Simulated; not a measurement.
# FeB2 (P6/mmm): energies of spin spirals

Aim: the energy of flat spin spirals in FeB2 (P6/mmm) at several wave vectors, without spin–orbit coupling.

Computed with an electronic-structure code (DFT PBE, scalar-relativistic, plane waves, PAW, unless a step's input says otherwise).

1 further run of the same task is left out (set aside as unsound or not needed).

## Step 1: Starting point

It takes space group P6/mmm (No. 191, hexagonal). Conventional cell: a = 3.045 Å, b = 3.045 Å, c = 3.035 Å, α = 90.00°, β = 90.00°, γ = 120.00°. Fe (site symmetry 6/mmm) is surrounded by 12 B at 2.32 Å. B (site symmetry -6m2) is surrounded by 3 B at 1.76 Å and 6 Fe at 2.32 Å.

As a file:

```cif
data_structure
_symmetry_space_group_name_H-M 'P 1'
_symmetry_Int_Tables_number 1
_cell_length_a 3.0450
_cell_length_b 3.0450
_cell_length_c 3.0350
_cell_angle_alpha 90.000
_cell_angle_beta 90.000
_cell_angle_gamma 120.000
_cell_volume 24.37
loop_
_atom_site_label
_atom_site_type_symbol
_atom_site_fract_x
_atom_site_fract_y
_atom_site_fract_z
_atom_site_occupancy
Fe1 Fe 0.00000 0.00000 0.00000 1
B1 B 0.33333 0.66667 0.50000 1
B2 B 0.66667 0.33333 0.50000 1
```

The cell is the deposited one, not relaxed. An earlier run on this cell at PBE gave -11.83 GPa at 8.123 Å³/atom (12×12×12 mesh), metallic, moments in the atoms' spheres Fe 2.14; B 0.05 μB. The cell is stretched at this level.

## Step 2: Flat spin spiral, q = 0 Γ

Input file input.yaml:

```yaml
crystal:
  lattice:
    - [3.0450015936, 0.0, 0.0]
    - [-1.5225007968, 2.6370487346, 0.0]
    - [0.0, 0.0, 3.0350004466]
  atoms:
    - { symbol: Fe, position: [0.0, 0.0, 0.0], spin: 2.36, spin_axis: [1.0, 0.0, 0.0] }
    - { symbol: B, position: [0.3333333333, 0.6666666667, 0.5] }
    - { symbol: B, position: [0.6666666667, 0.3333333333, 0.5] }
basis:
  ecutwfc: 420
  ecutrho_ratio: 4
kpoints:
  mp_grid: { grid: [12, 12, 12] }
hamiltonian:
  xc: pbe
scf:
  occupations: { method: gaussian, width: 0.05 }
output:
  forces: true
  stress: false
  eigenvalues: true
  populations: true
magnetization:
  noncollinear: true
  spin_orbit: false
  spin_spiral: { q: [0, 0, 0] }
```

Started as:

```console
$ dft run input.yaml --threads 4 --pin off --max-ram 9216MiB --backend cpu --events-out ev --progress --plain --runs-dir out
```

The log of the run (excerpt; [...] marks lines left out):

```text
Warning: RAYON_NUM_THREADS=4 ignored (pool sized by the plan → 4); use --threads N
[...]
Pseudopotentials: kind: paw
Pseudopotential: Fe, paw, valence charge 16, recommended cutoff 420 eV (normal), Fe.paw
Pseudopotential: B, paw, valence charge 3, recommended cutoff 420 eV (normal), B.paw
Functional definition: PBE
[...]
Crystal: 3 atoms, lattice volume = 24.370 Å³
Basis set: ecut = 420 eV, 467 PW (Γ), exchange–correlation on 48×48×48 points (8 copies of the dense FFT grid, shifted against one another)
Bands: 30, of which v1, the nominal top of the filled ones, is band 22 counted from 1 (21 counted from 0)
Symmetry: 24 space group operations
k-points: 133 of 1728
Spin spiral: q = (0, 0, 0) of the reciprocal vectors; moments are told in the frame that turns with it, a site's in that at the site
[...]
Starting moments: Σ|m| = 2.36 μB on 1 of 3 sites
[...]
SCF iter   1: F=—  HF=-4793.069687 eV  |F-HF|=—  |Δ(HF+E_count)|=         —  Δρ=1.22e-1  dr2=4.39e0  dr2_m=1.60e-1  ethr=3.10e-3  |M|=2.55e0 ∫|m|=2.61e0 μB  |m|>n=0.0e0 m-floor=0.0e0 τ_xc=1.5e-15 mc-row=0.0e0  β_m=1.00  ⟨swp⟩=5.7  Hψ=15057  notcnv=0  defer=17
[...]
spin-set hold released at iteration 7 (site moments contracting): the magnetisation degrees of freedom join the quasi-Newton model from the next iteration; the mixer history was flushed
[...]
SCF iter  14: F=-4792.342920 eV  HF=-4792.342920 eV  |F-HF|=5.65e-9  |Δ(HF+E_count)|=   2.10e-7  Δρ=1.39e-5  dr2=1.06e-8  dr2_m=1.08e-8  ethr=4.55e-10  |M|=2.33e0 ∫|m|=2.44e0 μB  |m|>n=0.0e0 m-floor=0.0e0 τ_xc=2.2e-9 mc-row=0.0e0  ⟨swp⟩=8.7  Hψ=18211  notcnv=0
[...]
SCF converged after 14 iterations
Magnetization: |M| = 2.3253 μB,  M = (+2.3253, -0.0000, +0.0000) μB
Absolute magnetization: 2.4429 μB (∫|m|, with the PAW one-centre terms)
  site 0: m = (+2.1430, -0.0000, +0.0000) μB, |m| = 2.1430 μB  (R = 0.96 Å)
  site 1: m = (+0.0534, -0.0000, +0.0000) μB, |m| = 0.0534 μB  (R = 0.73 Å)
  site 2: m = (+0.0534, -0.0000, +0.0000) μB, |m| = 0.0534 μB  (R = 0.73 Å)
Free energy (F): -4792.342920 eV
[...]
E sigma→0 (E₀):  -4792.341666 eV
Entropy (-TS):   -0.002509 eV (-0.836 meV/atom)
Fermi energy:    15.377157 eV
[...]
--- Forces (eV/Å), atoms counted from 1 ---
  atom   1  Fe    -0.00000000     0.00000000     0.00000000
  atom   2  B     -0.00000000    -0.00000000     0.00000000
  atom   3  B      0.00000000     0.00000000     0.00000000
[...]
--- Band table (eV; the first three rows and the last of 133) ---
[...]
--- Löwdin populations: 3 sites ---
  site symbol       q [e]
     0     Fe     15.0786
     1      B      3.4278
     2      B      3.4278
  spilling = 0.002992 (of n_electrons = 22.000000)
```

Wall time 12 s (4 threads of Arm Neoverse V2, shared host); peak memory 0.48 GiB.

This gives: metallic, moments in the atoms' spheres Fe 2.14; B 0.05 μB.

## Step 3: Flat spin spiral, q = 1 M

input.yaml, as its differences from that of step 2:

```diff
@@ -26,2 +26,2 @@
   spin_orbit: false
-  spin_spiral: { q: [0, 0, 0] }
+  spin_spiral: { q: [0.5, 0.0, 0.0] }
```

Started as:

```console
$ dft run input.yaml --threads 4 --pin off --max-ram 9216MiB --backend cpu --events-out ev --progress --plain --runs-dir out
```

The log of the run (excerpt; [...] marks lines left out):

```text
Warning: RAYON_NUM_THREADS=4 ignored (pool sized by the plan → 4); use --threads N
[...]
[... 4 set-up lines as earlier in the session ...]
[...]
Crystal: 3 atoms, lattice volume = 24.370 Å³
Basis set: ecut = 420 eV, 467 PW (Γ), exchange–correlation on 48×48×48 points (8 copies of the dense FFT grid, shifted against one another)
Bands: 30, of which v1, the nominal top of the filled ones, is band 22 counted from 1 (21 counted from 0)
Symmetry: 4 space group operations
k-points: 301 of 1728
Spin spiral: q = (0.5, 0, 0) of the reciprocal vectors; moments are told in the frame that turns with it, a site's in that at the site
[...]
Starting moments: Σ|m| = 2.36 μB on 1 of 3 sites
[...]
SCF converged after 24 iterations
Magnetization: |M| = 1.2397 μB,  M = (+1.2397, +0.0000, +0.0000) μB
Absolute magnetization: 1.4378 μB (∫|m|, with the PAW one-centre terms)
  site 0: m = (+1.3098, +0.0000, +0.0000) μB, |m| = 1.3098 μB  (R = 0.96 Å)
  site 1: m = (+0.0026, -0.0045, +0.0000) μB, |m| = 0.0052 μB  (R = 0.73 Å)
  site 2: m = (+0.0026, +0.0045, +0.0000) μB, |m| = 0.0052 μB  (R = 0.73 Å)
Free energy (F): -4792.261987 eV
[...]
E sigma→0 (E₀):  -4792.259963 eV
Entropy (-TS):   -0.004048 eV (-1.349 meV/atom)
Fermi energy:    15.234171 eV
[...]
--- Forces (eV/Å), atoms counted from 1 ---
  atom   1  Fe    -0.00000000    -0.00000000     0.00000000
  atom   2  B     -0.01137079    -0.00656493     0.00000000
  atom   3  B      0.01137079     0.00656493     0.00000000
[...]
--- Band table (eV; the first three rows and the last of 301) ---
[...]
--- Löwdin populations: 3 sites ---
  site symbol       q [e]
     0     Fe     15.1718
     1      B      3.3809
     2      B      3.3809
  spilling = 0.003015 (of n_electrons = 22.000000)
```

Run time: 45 s. Hardware: 4 threads of Arm Neoverse V2, shared host; peak memory 0.7 GiB.

Result: metallic, moments in the atoms' spheres Fe 1.31 μB.

## Step 4: Flat spin spiral, q = 1 K

input.yaml, as its differences from that of step 3:

```diff
@@ -26,2 +26,2 @@
   spin_orbit: false
-  spin_spiral: { q: [0.5, 0.0, 0.0] }
+  spin_spiral: { q: [0.33333333, 0.33333333, 0.0] }
```

Started as:

```console
$ dft run input.yaml --threads 4 --pin off --max-ram 9216MiB --backend cpu --events-out ev --progress --plain --runs-dir out
```

The log of the run (excerpt; [...] marks lines left out):

```text
Warning: RAYON_NUM_THREADS=4 ignored (pool sized by the plan → 4); use --threads N
[...]
[... 4 set-up lines as earlier in the session ...]
[...]
Crystal: 3 atoms, lattice volume = 24.370 Å³
Basis set: ecut = 420 eV, 467 PW (Γ), exchange–correlation on 48×48×48 points (8 copies of the dense FFT grid, shifted against one another)
Bands: 30, of which v1, the nominal top of the filled ones, is band 22 counted from 1 (21 counted from 0)
[... 1 set-up line as earlier in the session ...]
k-points: 301 of 1728
Spin spiral: q = (0.33333333, 0.33333333, 0) of the reciprocal vectors; moments are told in the frame that turns with it, a site's in that at the site
[...]
Starting moments: Σ|m| = 2.36 μB on 1 of 3 sites
[...]
SCF converged after 20 iterations
Magnetization: |M| = 1.1200 μB,  M = (+1.1200, -0.0000, +0.0000) μB
Absolute magnetization: 1.3778 μB (∫|m|, with the PAW one-centre terms)
  site 0: m = (+1.2319, -0.0000, +0.0000) μB, |m| = 1.2319 μB  (R = 0.96 Å)
  site 1: m = (+0.0000, -0.0000, +0.0000) μB, |m| = 0.0000 μB  (R = 0.73 Å)
  site 2: m = (+0.0000, -0.0000, +0.0000) μB, |m| = 0.0000 μB  (R = 0.73 Å)
Free energy (F): -4792.243140 eV
[...]
E sigma→0 (E₀):  -4792.241150 eV
Entropy (-TS):   -0.003979 eV (-1.326 meV/atom)
Fermi energy:    15.214234 eV
[...]
--- Forces (eV/Å), atoms counted from 1 ---
  atom   1  Fe     0.00000000     0.00000000     0.00000000
  atom   2  B     -0.00000149     0.00000086     0.00000000
  atom   3  B      0.00000149    -0.00000086     0.00000000
[...]
--- Band table (eV; the first three rows and the last of 301) ---
[...]
--- Löwdin populations: 3 sites ---
  site symbol       q [e]
     0     Fe     15.1801
     1      B      3.3768
     2      B      3.3768
  spilling = 0.003015 (of n_electrons = 22.000000)
```

Run time: 51 s. Hardware: 4 threads of Arm Neoverse V2, shared host; peak memory 0.71 GiB.

In short: a metal on this mesh, moments in the atoms' spheres Fe 1.23 μB.

## Step 5: Flat spin spiral, q = 1 A

input.yaml, as its differences from that of step 4:

```diff
@@ -26,2 +26,2 @@
   spin_orbit: false
-  spin_spiral: { q: [0.33333333, 0.33333333, 0.0] }
+  spin_spiral: { q: [0.0, 0.0, 0.5] }
```

Started as:

```console
$ dft run input.yaml --threads 4 --pin off --max-ram 9216MiB --backend cpu --events-out ev --progress --plain --runs-dir out
```

The log of the run (excerpt; [...] marks lines left out):

```text
Warning: RAYON_NUM_THREADS=4 ignored (pool sized by the plan → 4); use --threads N
[...]
[... 4 set-up lines as earlier in the session ...]
[...]
Crystal: 3 atoms, lattice volume = 24.370 Å³
Basis set: ecut = 420 eV, 467 PW (Γ), exchange–correlation on 48×48×48 points (8 copies of the dense FFT grid, shifted against one another)
Bands: 30, of which v1, the nominal top of the filled ones, is band 22 counted from 1 (21 counted from 0)
Symmetry: 12 space group operations
k-points: 133 of 1728
Spin spiral: q = (0, 0, 0.5) of the reciprocal vectors; moments are told in the frame that turns with it, a site's in that at the site
[...]
Starting moments: Σ|m| = 2.36 μB on 1 of 3 sites
[...]
SCF converged after 17 iterations
Magnetization: |M| = 1.5376 μB,  M = (+1.5376, -0.0000, +0.0000) μB
Absolute magnetization: 1.8613 μB (∫|m|, with the PAW one-centre terms)
  site 0: m = (+1.6569, -0.0000, +0.0000) μB, |m| = 1.6569 μB  (R = 0.96 Å)
  site 1: m = (-0.0000, -0.0000, +0.0000) μB, |m| = 0.0000 μB  (R = 0.73 Å)
  site 2: m = (-0.0000, -0.0000, +0.0000) μB, |m| = 0.0000 μB  (R = 0.73 Å)
Free energy (F): -4792.319654 eV
[...]
E sigma→0 (E₀):  -4792.317128 eV
Entropy (-TS):   -0.005052 eV (-1.684 meV/atom)
Fermi energy:    15.371602 eV
[...]
--- Forces (eV/Å), atoms counted from 1 ---
  atom   1  Fe    -0.00000000    -0.00000000     0.00000000
  atom   2  B      0.00000000    -0.00000000    -0.00000000
  atom   3  B      0.00000000     0.00000000    -0.00000000
[...]
--- Band table (eV; the first three rows and the last of 133) ---
[...]
--- Löwdin populations: 3 sites ---
  site symbol       q [e]
     0     Fe     15.1478
     1      B      3.3930
     2      B      3.3930
  spilling = 0.003005 (of n_electrons = 22.000000)
```

It took 18 s on 4 threads of Arm Neoverse V2, shared host; peak memory 0.5 GiB.

In short: no gap, moments in the atoms' spheres Fe 1.66 μB.

(Part 1 of 2 ends here.)
